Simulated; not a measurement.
Crystal: CdPbS2.

```
CELL_PARAMETERS angstrom
4.09158 0.00000 0.00000
0.00000 4.09158 0.00000
0.00000 0.00000 5.79443
ATOMIC_POSITIONS crystal
Pb 0.50000 0.50000 0.50000
Cd 0.00000 0.00000 0.00000
S 0.50000 0.50000 0.00000
S 0.00000 0.00000 0.50000
```

The cell comes from a database or a generator and needn't be the stable form of this composition.

```yaml
Program: an electronic-structure code
Task: single point
Functional: PBEsol
Potentials_or_basis: built-in PAW
Cutoff: "420 eV (not typed: the program's choice for these potentials)"
k_mesh: 7 × 7 × 5
Occupations: fermi-dirac, width 0.05 eV
Spin: no spin polarisation
```

On this cell: pressure -3.7 GPa; largest force under 0.003 eV/Å; band gap on the k mesh none (metal or under the smearing width).

The same run follows on a disturbed copy (atoms moved at random, drawn with an rms of 0.05 Å):

```
Pb Cd S
1.0
     4.09158    0.00000    0.00000
     0.00000    4.09158    0.00000
     0.00000    0.00000    5.79443
Pb Cd S
1 1 2
Direct
  0.49742 0.49649 0.50542
  0.99755 0.00256 0.00431
  0.49420 0.50344 0.99769
  0.00320 0.99259 0.49949
```

**Question.** What does the disturbed cell give?

**Answer.** The energy (extrapolated to zero smearing) moves by +0.7 meV/atom; pressure -3.7 GPa; largest force 0.086 eV/Å; band gap on the k mesh none (metal or under the smearing width).

Forces on the atoms (eV/Å):
```
Pb   0.029 -0.007 -0.080
Cd   0.006 -0.007  0.024
S    0.016 -0.029  0.068
S   -0.051  0.044 -0.012
```

Stress tensor (GPa, compression positive):
```
-3.60 -0.01 -0.01
-0.01 -3.60  0.01
-0.01  0.01 -3.82
```

Caveats: the PAW data sets come from PBE, with cores solved anew for the run's functional, which leaves a small shift of forces and pressure.

Of two timed runs behind this (PBEsol single point; inputs of 4 atoms), the shorter needed 4.9 s of wall time and the longer 20 s, on one thread of Intel Xeon at 2.3 GHz. Launch command: `dft run input.yaml --threads 1 --pin off --max-ram 3584MiB --backend cpu --events-out ev --progress --plain --runs-dir out`. The hosts were shared, and the program was a development build.
